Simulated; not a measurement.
# Te2Mo: a one-atom displacement scan

Aim: for Te2Mo, map the energy as atom 1 (Te) is pushed off its site.

Program: an electronic-structure code. Level of theory: DFT LDA, scalar-relativistic, plane waves, PAW. These are calculated values, not measurements.

1 further run of the same task is left out (it didn't finish). Runs told in other sessions of the task aren't counted.

## 1. Starting point

It takes space group P-6m2 (No. 187, hexagonal). The conventional cell has a = 3.560 Å, b = 3.560 Å, c = 17.524 Å, α = 90.00°, β = 90.00°, γ = 120.00°. Around Te (site symmetry 3m) lie 3 Mo at 2.73 Å. Mo (site symmetry -6m2) is surrounded by 6 Te at 2.73 Å.

As a file:

```
Te Mo
1.0
     3.56023    0.00000    0.00000
    -1.78012    3.08325    0.00000
     0.00000    0.00000   17.52406
Te Mo
2 1
Direct
  0.33333 0.66667 0.89786
  0.33333 0.66667 0.10214
  0.00000 0.00000 0.00000
```

It goes back to an entry of the Materials Project, which need not be the stable form.

No relaxation comes first: the listed cell is the starting point.

## 2. The reference: the undisturbed cell on the scan's mesh

Contents of input.yaml:

```yaml
crystal:
  lattice:
    - [3.560232814, 0.0, 0.0]
    - [-1.780116407, 3.0832520603, 0.0]
    - [0.0, 0.0, 17.52405782]
  atoms:
    - { symbol: Te, position: [0.3333333333, 0.6666666667, 0.89785545] }
    - { symbol: Te, position: [0.3333333333, 0.6666666667, 0.10214455] }
    - { symbol: Mo, position: [0.0, 0.0, 0.0] }
basis:
  ecutwfc: 420
kpoints:
  mp_grid: { grid: [12, 12, 2] }
hamiltonian:
  xc: lda
scf:
  occupations: { method: gaussian, width: 0.05 }
output:
  forces: true
  stress: true
  eigenvalues: true
  write_density: true
  write_potential: true
  elf: true
  volumetric_format: npy
```

On the command line:

```bash
> dft run input.yaml --threads 2 --pin off --max-ram 5120MiB --backend cpu --events-out ev --progress --plain --runs-dir out
```

Output (excerpt; [...] marks lines left out):

```text
Warning: RAYON_NUM_THREADS=2 ignored (pool sized by the plan → 2); use --threads N
[...]
Pseudopotentials: kind: paw
Pseudopotential: Te, paw, valence charge 16, recommended cutoff 420 eV (normal), Te.paw
Pseudopotential: Mo, paw, valence charge 14, recommended cutoff 420 eV (normal), Mo.paw
Functional definition: SPW92
[...]
Crystal: 3 atoms, lattice volume = 192.363 Å³
Basis set: ecut = 420 eV, 3701 PW (Γ)
Bands: 28, of which v1, the nominal top of the filled ones, is band 23 counted from 1 (22 counted from 0)
Symmetry: 12 space group operations
Space group: P-6m2 (ITA 187), of the structure as read, at distance tolerance 5.8e-5 Å
k-points: 38 of 288 (time reversal used)
[...]
SCF iter   1: F=—  HF=-18497.906722 eV  |F-HF|=—  |Δ(HF+E_count)|=         —  Δρ=4.54e-3  dr2=1.93e-2  ethr=1.77e-3  ⟨swp⟩=9.5  Hψ=5379  notcnv=0
[...]
WARN: The output density's exchange-correlation potential varies sharply where the density is thin. Do not read a vacuum level from v_tot or v_xc, or from such a field of the output density. On a cell that repeats whose density bears no net charge and no dipole along the vacuum's axis use [...]
SCF converged after 8 iterations
Free energy (F): -18497.905230 eV
[...]
E sigma→0 (E₀):  -18497.905230 eV
Fermi energy:    2.026759 eV
[...]
--- Forces (eV/Å), atoms counted from 1 ---
  atom   1  Te     0.00000000    -0.00000000     0.42240760
  atom   2  Te    -0.00000000    -0.00000000    -0.42240760
  atom   3  Mo     0.00000000     0.00000000     0.00000000
[...]
--- Stress (GPa, compression-positive) ---
       -2.055342       0.000000       0.000000
        0.000000      -2.055342       0.000000
        0.000000       0.000000      -1.259866
  P = ⅓ Tr σ = -1.7902 GPa (-17.902 kbar)
--- Band table (eV; the first three rows and the last of 38) ---
[...]
```

It took 8.5 s on 2 threads of Arm Neoverse V2, shared host; peak memory 0.47 GiB.

Density in a lattice plane of the grid's cell (edges 3.56 and 17.52 Å, at 0.667 of the third edge), which holds Te.

Values in e/Å³, 12 rows by 6 columns:
```
 0.35  2.46 11.42  2.47  0.35  0.16
 0.09  0.28  0.45  0.28  0.09  0.04
 0.00  0.00  0.00  0.00  0.00  0.00
 0.00  0.00  0.00  0.00  0.00  0.00
 0.00  0.00  0.00  0.00  0.00  0.00
 0.00  0.00  0.00  0.00  0.00  0.00
 0.00  0.00  0.00  0.00  0.00  0.00
 0.00  0.00  0.00  0.00  0.00  0.00
 0.00  0.00  0.00  0.00  0.00  0.00
 0.09  0.28  0.45  0.28  0.09  0.04
 0.35  2.46 11.42  2.47  0.35  0.16
 0.31  0.19  0.17  0.19  0.31  0.52
```
Columns run along the first of these edges and rows up along the second, over one cell in 6 and 12 even steps from the bottom left corner. Atoms in the plane (fractional): Te at (0.33, 0.90), Te at (0.33, 0.10).

ELF in the same plane.

Values, 12 rows by 6 columns:
```
0.57 0.31 0.02 0.31 0.57 0.24
0.54 0.79 0.74 0.79 0.54 0.06
0.03 0.22 0.36 0.22 0.03 0.00
0.00 0.00 0.00 0.00 0.00 0.00
0.00 0.00 0.00 0.00 0.00 0.00
0.00 0.00 0.00 0.00 0.00 0.00
0.00 0.00 0.00 0.00 0.00 0.00
0.00 0.00 0.00 0.00 0.00 0.00
0.03 0.22 0.36 0.22 0.03 0.00
0.54 0.79 0.74 0.79 0.54 0.06
0.57 0.31 0.02 0.31 0.57 0.24
0.17 0.20 0.19 0.20 0.17 0.28
```
Columns run along the first of these edges and rows up along the second, over one cell in 6 and 12 even steps from the bottom left corner. Atoms in the plane (fractional): Te at (0.33, 0.90), Te at (0.33, 0.10).

Both are smooth fields of the valence electrons: close to the nuclei they are not physical.

Outside the cores ELF peaks at 0.86 beside Te, off the lines to its neighbours, 1.6 Å from Te; 0.64 on the Te–Mo line, 1.2 Å from Te.

The reference gives a free energy of -18497.9052 eV, pressure -1.79 GPa, largest force 0.422 eV/Å and gap on the mesh 1.04 eV.

## 3. Changed: hubbard.sites [{species: Mo, l: d, u_eff: 6.0}], hubbard.double_counting fll

input.yaml: that of step 2 with these lines changed.

```diff
@@ -15,2 +15,3 @@
   xc: lda
+  hubbard: { sites: [{ species: Mo, l: d, u_eff: 6.0 }], double_counting: fll }
 scf:
@@ -19,7 +20,3 @@
   forces: true
+  eigenvalues: true
   stress: true
-  eigenvalues: true
-  write_density: true
-  write_potential: true
-  elf: true
-  volumetric_format: npy
```

On the command line:

```bash
> dft run input.yaml --threads 2 --pin off --max-ram 5120MiB --backend cpu --events-out ev --progress --plain --runs-dir out
```

Output:

```text
Warning: RAYON_NUM_THREADS=2 ignored (pool sized by the plan → 2); use --threads N
Te: projections on atomic orbitals take those of the free atom [Kr] 4d10 5s2 5p4, of charge +0.00 (hamiltonian.pseudopotentials.projection_atoms); the dataset's partial waves leave at most 7.8e-6 of an orbital's norm unspanned inside its sphere
Mo: projections on atomic orbitals take those of the free atom [Ar 3d10] 4s2 4p6 4d5 5s1, of charge +0.00 (hamiltonian.pseudopotentials.projection_atoms); the dataset's partial waves leave at most 6.0e-6 of an orbital's norm unspanned inside its sphere
Engine: dft, aarch64-unknown-linux-gnu
[... 4 set-up lines as earlier in the session ...]
  exchange = slater_x
  correlation = pw_c
Crystal: 3 atoms, lattice volume = 192.363 Å³
Basis set: ecut = 420 eV, 3701 PW (Γ)
Bands: 28, of which v1, the nominal top of the filled ones, is band 23 counted from 1 (22 counted from 0)
[... 2 set-up lines as earlier in the session ...]
k-points: 38 of 288 (time reversal used)
Non-local potential: Te, projectors of the file, l = 0: 2, l = 1: 2, l = 2: 2, l = 3: 2
Non-local potential: Mo, projectors of the file, l = 0: 3, l = 1: 2, l = 2: 2, l = 3: 1
PAW form: soft (Blöchl's): semilocal exchange-correlation on the pseudo side does not see the compensation charge
PAW frozen core: Te, regenerated for the run's functional, and the local potential with it (the file was generated under x = pbe(κ = 0.804, μ = 0.2195149727645171), c = pbe(β = 0.06672455060314922))
PAW frozen core: Mo, regenerated for the run's functional, and the local potential with it (the file was generated under x = pbe(κ = 0.804, μ = 0.2195149727645171), c = pbe(β = 0.06672455060314922))
PAW one-centre angular grid: Te, 590 points (default); XC on 64 Gauss nodes
PAW one-centre angular grid: Mo, 590 points (default); XC on 64 Gauss nodes
Initial density: superposition of atomic densities (neutral atoms: chi_scale 0, normalization atom)
Initial wavefunctions: pseudopotential atomic-orbital guess
Functional: x = slater, c = lda
SCF iter   1: F=—  HF=-18491.223719 eV  |F-HF|=—  |Δ(HF+E_count)|=         —  Δρ=3.30e-2  dr2=2.89e0  ethr=3.10e-3  ⟨swp⟩=9.5  Hψ=5430  notcnv=0
preconditioner: auto → Resta (q_TF=auto, 2.149 Å⁻¹)  ε∞=3.2  [insulator: Δε(μ)=1.069 eV  Ē_g=7.635 eV  σ=0.050 eV  W_gap=1.00  n_scr=28 (ndim 8)  ℏωp=11.4 eV  f_vac=0.575  D(μ)=0.00/eV (n_scr^D=0)  ε∞_Penn≈3.2  vacuum switching on, ρ_ref=4.2e-3 e/Å³]
SCF iter   2: F=—  HF=-18490.741303 eV  |F-HF|=—  |Δ(HF+E_count)|=   4.82e-1  Δρ=1.79e-2  dr2=2.47e0  ethr=3.10e-3  ⟨swp⟩=3.0  Hψ=2118  notcnv=0  defer=38
SCF iter   3: F=—  HF=-18490.526051 eV  |F-HF|=—  |Δ(HF+E_count)|=   2.15e-1  Δρ=9.24e-3  dr2=1.77e-1  ethr=3.10e-3  ⟨swp⟩=2.8  Hψ=1530  notcnv=0  defer=38
SCF iter   4: F=—  HF=-18490.493468 eV  |F-HF|=—  |Δ(HF+E_count)|=   3.26e-2  Δρ=2.31e-3  dr2=2.22e-2  ethr=3.84e-4  ⟨swp⟩=2.1  Hψ=1703  notcnv=0  defer=38
SCF iter   5: F=—  HF=-18490.493240 eV  |F-HF|=—  |Δ(HF+E_count)|=   2.28e-4  Δρ=7.16e-4  dr2=1.34e-3  ethr=4.82e-5  ⟨swp⟩=2.0  Hψ=1472  notcnv=0  defer=38
SCF iter   6: F=—  HF=-18490.494127 eV  |F-HF|=—  |Δ(HF+E_count)|=   8.87e-4  Δρ=3.53e-4  dr2=1.65e-4  ethr=2.91e-6  ⟨swp⟩=2.3  Hψ=1461  notcnv=0  defer=38
SCF iter   7: F=—  HF=-18490.494752 eV  |F-HF|=—  |Δ(HF+E_count)|=   6.25e-4  Δρ=2.43e-4  dr2=1.43e-4  ethr=3.59e-7  ⟨swp⟩=2.5  Hψ=1922  notcnv=0  defer=38
SCF iter   8: F=—  HF=-18490.495278 eV  |F-HF|=—  |Δ(HF+E_count)|=   5.25e-4  Δρ=1.33e-4  dr2=2.75e-5  ethr=3.11e-7  ⟨swp⟩=2.8  Hψ=1997  notcnv=0  defer=38
SCF iter   9: F=—  HF=-18490.495424 eV  |F-HF|=—  |Δ(HF+E_count)|=   1.46e-4  Δρ=4.96e-5  dr2=5.99e-6  ethr=5.98e-8  ⟨swp⟩=3.0  Hψ=2203  notcnv=0  defer=38
SCF iter  10: F=—  HF=-18490.495433 eV  |F-HF|=—  |Δ(HF+E_count)|=   8.58e-6  Δρ=1.73e-5  dr2=1.72e-6  ethr=1.30e-8  ⟨swp⟩=2.2  Hψ=1968  notcnv=0  defer=38
SCF iter  11: F=-18490.495433 eV  HF=-18490.495433 eV  |F-HF|=5.86e-8  |Δ(HF+E_count)|=   1.88e-7  Δρ=6.27e-6  dr2=9.80e-8  ethr=2.17e-10  ⟨swp⟩=11.9  Hψ=5939  notcnv=0
SCF 1 converged in 11 iterations: F = -18490.495433 eV  dr2 = 9.80e-8
SCF converged after 11 iterations
Free energy (F): -18490.495433 eV
Harris-Foulkes:  -18490.495433 eV  (|F-HF|=5.86e-8)
Internal energy: -18490.495433 eV  (E = F + TS)
E sigma→0 (E₀):  -18490.495433 eV
Fermi energy:    1.764280 eV
--- Per-component energies (eV) ---
  E_band       = -1061.778165
  E_kinetic    = 806.355416
  E_local      = -27283.326157  (includes V_loc(G=0)·N_el)
  E_nonlocal   = -460.025149
  E_hartree    = 13614.815319
  E_xc         = -430.034196
  E_vxc        = -438.311259  (∫ρ·V_xc dr)
  E_hubbard    = 7.348488  (on-site DFT+U / exact-exchange correction)
  E_vhub       = -1.876186  (the Hubbard potential's part of the band-sum identity)
  E_paw        = -12110.697892  (= ΣΔE_a)
  E_vpaw       = -914.249605  (= ΣTr[D̂ρ^β])
  E_aug_tail   = -0.000352  (compensation charges beyond the density's cutoff)
  E_ewald      = 7363.238951
  E_core_change = 1.830139  (= ΣΔE_core)
  E_smearing   = -0.000000  (= −TS)
  E_closure    = 0.000000  (closes the sum)
  Σ components = -18490.495433   (vs F -18490.495433, Δ=0.00e0)
--- Forces (eV/Å), atoms counted from 1 ---
  atom   1  Te    -0.00000000    -0.00000000     0.54650924
  atom   2  Te    -0.00000000    -0.00000000    -0.54650924
  atom   3  Mo     0.00000000     0.00000000     0.00000000
  max |Σ_I F_I| component: 3.70e-17 eV/Å
--- Stress (GPa, compression-positive) ---
       -2.123279      -0.000000       0.000000
        0.000000      -2.123279       0.000000
        0.000000       0.000000      -1.629865
  P = ⅓ Tr σ = -1.9588 GPa (-19.588 kbar)
--- Band table (eV; the first three rows and the last of 38) ---
  k-point 0: bands = ["-58.7557", "-34.8576", "-34.8576", "-34.8471", "-34.8471", "-34.7891", "-34.7891", "-34.7783", "-34.7783", "-34.7655", "-34.7549", "-32.8947", "-32.8947", "-32.8529", "-11.0539", "-10.0956", "-3.5649", "-0.2125", "-0.2125", "-0.0990", "0.6423", "0.6423", "0.7011", "4.5625", "4.5625", "4.8357", "4.8357", "5.8257"]
  k-point 1: bands = ["-58.7557", "-34.8576", "-34.8576", "-34.8471", "-34.8471", "-34.7891", "-34.7891", "-34.7783", "-34.7783", "-34.7656", "-34.7549", "-32.8947", "-32.8947", "-32.8529", "-11.0539", "-10.0956", "-3.5650", "-0.2125", "-0.2125", "-0.0990", "0.6423", "0.6423", "0.7011", "4.5625", "4.5625", "4.8356", "4.8357", "5.9156"]
  k-point 2: bands = ["-58.7550", "-34.8570", "-34.8562", "-34.8480", "-34.8459", "-34.7896", "-34.7894", "-34.7799", "-34.7785", "-34.7649", "-34.7542", "-32.9035", "-32.8963", "-32.8489", "-10.9619", "-10.0343", "-3.4574", "-0.4196", "-0.3140", "-0.1338", "0.5151", "0.6890", "0.7633", "4.1817", "4.2899", "4.6360", "4.6518", "6.0088"]
  k-point 37: bands = ["-58.7459", "-34.8572", "-34.8409", "-34.8367", "-34.8360", "-34.8071", "-34.7951", "-34.7836", "-34.7836", "-34.7582", "-34.7438", "-33.0008", "-32.9600", "-32.7858", "-8.8985", "-8.6645", "-2.9258", "-2.8545", "-2.2126", "-1.3836", "-1.3043", "-0.1290", "1.4656", "2.0629", "3.4900", "4.0290", "5.5953", "6.6606"]
Occupation matrices written to <dir>
```

Wall time 9.1 s (2 threads of Arm Neoverse V2, shared host); peak memory 0.54 GiB.

```tsv
run	ending	energy change	pressure (GPa)	gap (eV)	force (eV/Å)	cycles	time
step 2	converged	0	-1.8	1.04	0.42	8	8.5 s
variant	converged	+2.47 eV/atom (Hubbard term changed: no physical gain or loss)	-2.0	0.60	0.55	11	9.1 s
```

Changing the Hubbard U and double counting of the Hubbard term moves the energy by +2.47 eV/atom, and the gap on the mesh goes from 1.04 to 0.60 eV and the largest force goes from 0.42 to 0.55 eV/Å. The U term adds an energy of its own, so the shift says nothing about which run is better.

## 4. Next: a one-atom displacement scan

Atom 1 (Te) is moved by x along the Cartesian unit vector (0.707, 0.707, 0.000); the cell and all other atoms stay fixed. Forces below are components along that vector, summed over the moved atoms. In a periodic cell its images move with it.

## 5. x = -0.200 Å

input.yaml: that of step 2 with these lines changed.

```diff
@@ -6,3 +6,3 @@
   atoms:
-    - { symbol: Te, position: [0.3333333333, 0.6666666667, 0.89785545] }
+    - { symbol: Te, position: [0.2706770336, 0.6207990718, 0.89785545] }
     - { symbol: Te, position: [0.3333333333, 0.6666666667, 0.10214455] }
```

On the command line:

```bash
> dft run input.yaml --threads 2 --pin off --max-ram 5120MiB --backend cpu --events-out ev --progress --plain --runs-dir out
```

Output (excerpt; [...] marks lines left out):

```text
Warning: RAYON_NUM_THREADS=2 ignored (pool sized by the plan → 2); use --threads N
[...]
[... 4 set-up lines as earlier in the session ...]
[...]
Crystal: 3 atoms, lattice volume = 192.363 Å³
Basis set: ecut = 420 eV, 3701 PW (Γ)
Bands: 28, of which v1, the nominal top of the filled ones, is band 23 counted from 1 (22 counted from 0)
Symmetry: 1 space group operations
[...]
WARN: The output density's exchange-correlation potential varies sharply where the density is thin. Do not read a vacuum level from v_tot or v_xc, or from such a field of the output density. On a cell that repeats whose density bears no net charge and no dipole along the vacuum's axis use [...]
SCF converged after 8 iterations
Free energy (F): -18497.785040 eV
[...]
E sigma→0 (E₀):  -18497.785040 eV
Fermi energy:    2.038702 eV
[...]
--- Forces (eV/Å), atoms counted from 1 ---
  atom   1  Te     0.73336162     0.90390127     0.14784616
  atom   2  Te     0.06954118     0.04353221    -0.41112258
  atom   3  Mo    -0.80290107    -0.94743309     0.26328346
[...]
--- Stress (GPa, compression-positive) ---
       -2.282052      -0.366524      -0.989666
       -0.366524      -1.567253      -1.282695
       -0.989666      -1.282695      -0.833836
  P = ⅓ Tr σ = -1.5610 GPa (-15.610 kbar)
--- Band table (eV; the first three rows and the last of 148) ---
[...]
```

It took 33 s on 2 threads of Arm Neoverse V2, shared host; peak memory 0.8 GiB.

Density in a lattice plane of the grid's cell (edges 3.56 and 17.52 Å, at 0.000 of the third edge), which holds Mo.

Ten even steps from ' ' (0.00 e/Å³) to '@' (6.35 e/Å³):
```
::          
            
            
            
            
            
            
            
            
            
            
            
            
            
            
            
            
            
::          
@@**      **
```
Columns run along the first of these edges and rows up along the second, over one cell in 6 and 20 even steps from the bottom left corner. Atoms in the plane (fractional): Mo at (0.00, 0.00).

ELF in the same plane.

Values, 12 rows by 6 columns:
```
0.23 0.37 0.56 0.52 0.51 0.28
0.03 0.09 0.46 0.60 0.29 0.05
0.00 0.00 0.02 0.03 0.01 0.00
0.00 0.00 0.00 0.00 0.00 0.00
0.00 0.00 0.00 0.00 0.00 0.00
0.00 0.00 0.00 0.00 0.00 0.00
0.00 0.00 0.00 0.00 0.00 0.00
0.00 0.00 0.00 0.00 0.00 0.00
0.00 0.00 0.03 0.06 0.03 0.00
0.02 0.10 0.54 0.72 0.55 0.11
0.22 0.38 0.57 0.48 0.57 0.38
0.24 0.74 0.18 0.31 0.18 0.74
```
Columns run along the first of these edges and rows up along the second, over one cell in 6 and 12 even steps from the bottom left corner. Atoms in the plane (fractional): Mo at (0.00, 0.00).

Both are smooth fields of the valence electrons: close to the nuclei they are not physical.

The highest ELF values outside the cores: 0.86 beside Te, off the lines to its neighbours, 1.4 Å from Te; 0.64 on the Te–Mo line, 1.3 Å from Te.

## 6. Changing settings: symmetry.detect false

input.yaml: that of step 5 with these lines changed.

```diff
@@ -9,2 +9,3 @@
     - { symbol: Mo, position: [0.0, 0.0, 0.0] }
+  symmetry: { detect: false }
 basis:
@@ -19,7 +20,3 @@
   forces: true
+  eigenvalues: true
   stress: true
-  eigenvalues: true
-  write_density: true
-  write_potential: true
-  elf: true
-  volumetric_format: npy
```

On the command line:

```bash
> dft run input.yaml --threads 2 --pin off --max-ram 5120MiB --backend cpu --events-out ev --progress --plain --runs-dir out
```

Output (excerpt; [...] marks lines left out):

```text
Warning: RAYON_NUM_THREADS=2 ignored (pool sized by the plan → 2); use --threads N
[...]
[... 4 set-up lines as earlier in the session ...]
[...]
Crystal: 3 atoms, lattice volume = 192.363 Å³
Basis set: ecut = 420 eV, 3701 PW (Γ)
[...]
Fermi energy:    2.038702 eV
[...]
--- Forces (eV/Å), atoms counted from 1 ---
  atom   1  Te     0.73336193     0.90390161     0.14784724
  atom   2  Te     0.06954109     0.04353213    -0.41112463
  atom   3  Mo    -0.80290126    -0.94743351     0.26328585
[...]
--- Stress (GPa, compression-positive) ---
       -2.282053      -0.366524      -0.989666
       -0.366524      -1.567254      -1.282694
       -0.989666      -1.282694      -0.833836
  P = ⅓ Tr σ = -1.5610 GPa (-15.610 kbar)
--- Band table (eV; the first three rows and the last of 148) ---
[... band rows left out ...]
[...]
```

It took 22 s on 2 threads of Arm Neoverse V2, shared host; peak memory 0.8 GiB.

```tsv
run	ending	energy change	pressure (GPa)	gap (eV)	force (eV/Å)	cycles	time
step 5	converged	0	-1.6	1.03	1.27	8	33 s
variant	converged	0.0 meV/atom	-1.6	1.03	1.27	8	22 s
```

Energy and cycle count are those of the reference, so the change (use of symmetry) left the result and the number of cycles as they were.

## 7. Point x = 0.160 Å

input.yaml: that of step 5 with these lines changed.

```diff
@@ -6,3 +6,3 @@
   atoms:
-    - { symbol: Te, position: [0.2706770336, 0.6207990718, 0.89785545] }
+    - { symbol: Te, position: [0.3834583731, 0.7033607425, 0.89785545] }
     - { symbol: Te, position: [0.3333333333, 0.6666666667, 0.10214455] }
```

On the command line:

```bash
> dft run input.yaml --threads 2 --pin off --max-ram 5120MiB --backend cpu --events-out ev --progress --plain --runs-dir out
```

Output (excerpt; [...] marks lines left out):

```text
Warning: RAYON_NUM_THREADS=2 ignored (pool sized by the plan → 2); use --threads N
[...]
[... 4 set-up lines as earlier in the session ...]
[...]
Crystal: 3 atoms, lattice volume = 192.363 Å³
Basis set: ecut = 420 eV, 3701 PW (Γ)
Bands: 28, of which v1, the nominal top of the filled ones, is band 23 counted from 1 (22 counted from 0)
[... 1 set-up line as earlier in the session ...]
[...]
WARN: The output density's exchange-correlation potential varies sharply where the density is thin. Do not read a vacuum level from v_tot or v_xc, or from such a field of the output density. On a cell that repeats whose density bears no net charge and no dipole along the vacuum's axis use [...]
SCF converged after 8 iterations
Free energy (F): -18497.818942 eV
[...]
E sigma→0 (E₀):  -18497.818942 eV
Fermi energy:    2.034409 eV
[...]
--- Forces (eV/Å), atoms counted from 1 ---
  atom   1  Te    -0.83419923    -0.72479071     0.21438704
  atom   2  Te    -0.01886453    -0.03551174    -0.41519162
  atom   3  Mo     0.85305910     0.76029987     0.20080135
[...]
--- Stress (GPa, compression-positive) ---
       -1.672351       0.282215       1.215553
        0.282215      -2.247085       1.027621
        1.215553       1.027621      -0.939098
  P = ⅓ Tr σ = -1.6195 GPa (-16.195 kbar)
--- Band table (eV; the first three rows and the last of 148) ---
[...]
```

Wall time 33 s (2 threads of Arm Neoverse V2, shared host); peak memory 0.8 GiB.

Density in a lattice plane of the grid's cell (edges 3.56 and 17.52 Å, at 0.667 of the third edge), which holds Te.

Ten even steps from '0' (0.00 e/Å³) to '9' (17.05 e/Å³):
```
000000
019300
000000
000000
000000
000000
000000
000000
000000
000000
000000
000000
000000
000000
000000
000000
000000
029200
000000
000000
```
Columns run along the first of these edges and rows up along the second, over one cell in 6 and 20 even steps from the bottom left corner. Atoms in the plane (fractional): Te at (0.38, 0.90), Te at (0.33, 0.10).

ELF in the same plane.

Values, 12 rows by 6 columns:
```
0.55 0.40 0.03 0.21 0.54 0.26
0.38 0.80 0.74 0.77 0.65 0.06
0.02 0.18 0.35 0.26 0.04 0.00
0.00 0.00 0.00 0.00 0.00 0.00
0.00 0.00 0.00 0.00 0.00 0.00
0.00 0.00 0.00 0.00 0.00 0.00
0.00 0.00 0.00 0.00 0.00 0.00
0.00 0.00 0.00 0.00 0.00 0.00
0.03 0.22 0.36 0.22 0.03 0.00
0.54 0.79 0.74 0.78 0.54 0.06
0.57 0.31 0.02 0.31 0.57 0.25
0.18 0.20 0.19 0.21 0.17 0.27
```
Columns run along the first of these edges and rows up along the second, over one cell in 6 and 12 even steps from the bottom left corner. Atoms in the plane (fractional): Te at (0.38, 0.90), Te at (0.33, 0.10).

Both are smooth fields of the valence electrons: close to the nuclei they are not physical.

Maxima of ELF outside the ion cores: 0.86 beside Te, off the lines to its neighbours, 1.4 Å from Te; 0.65 on the Te–Mo line, 1.3 Å from Te.

[end of part 1 of 3]
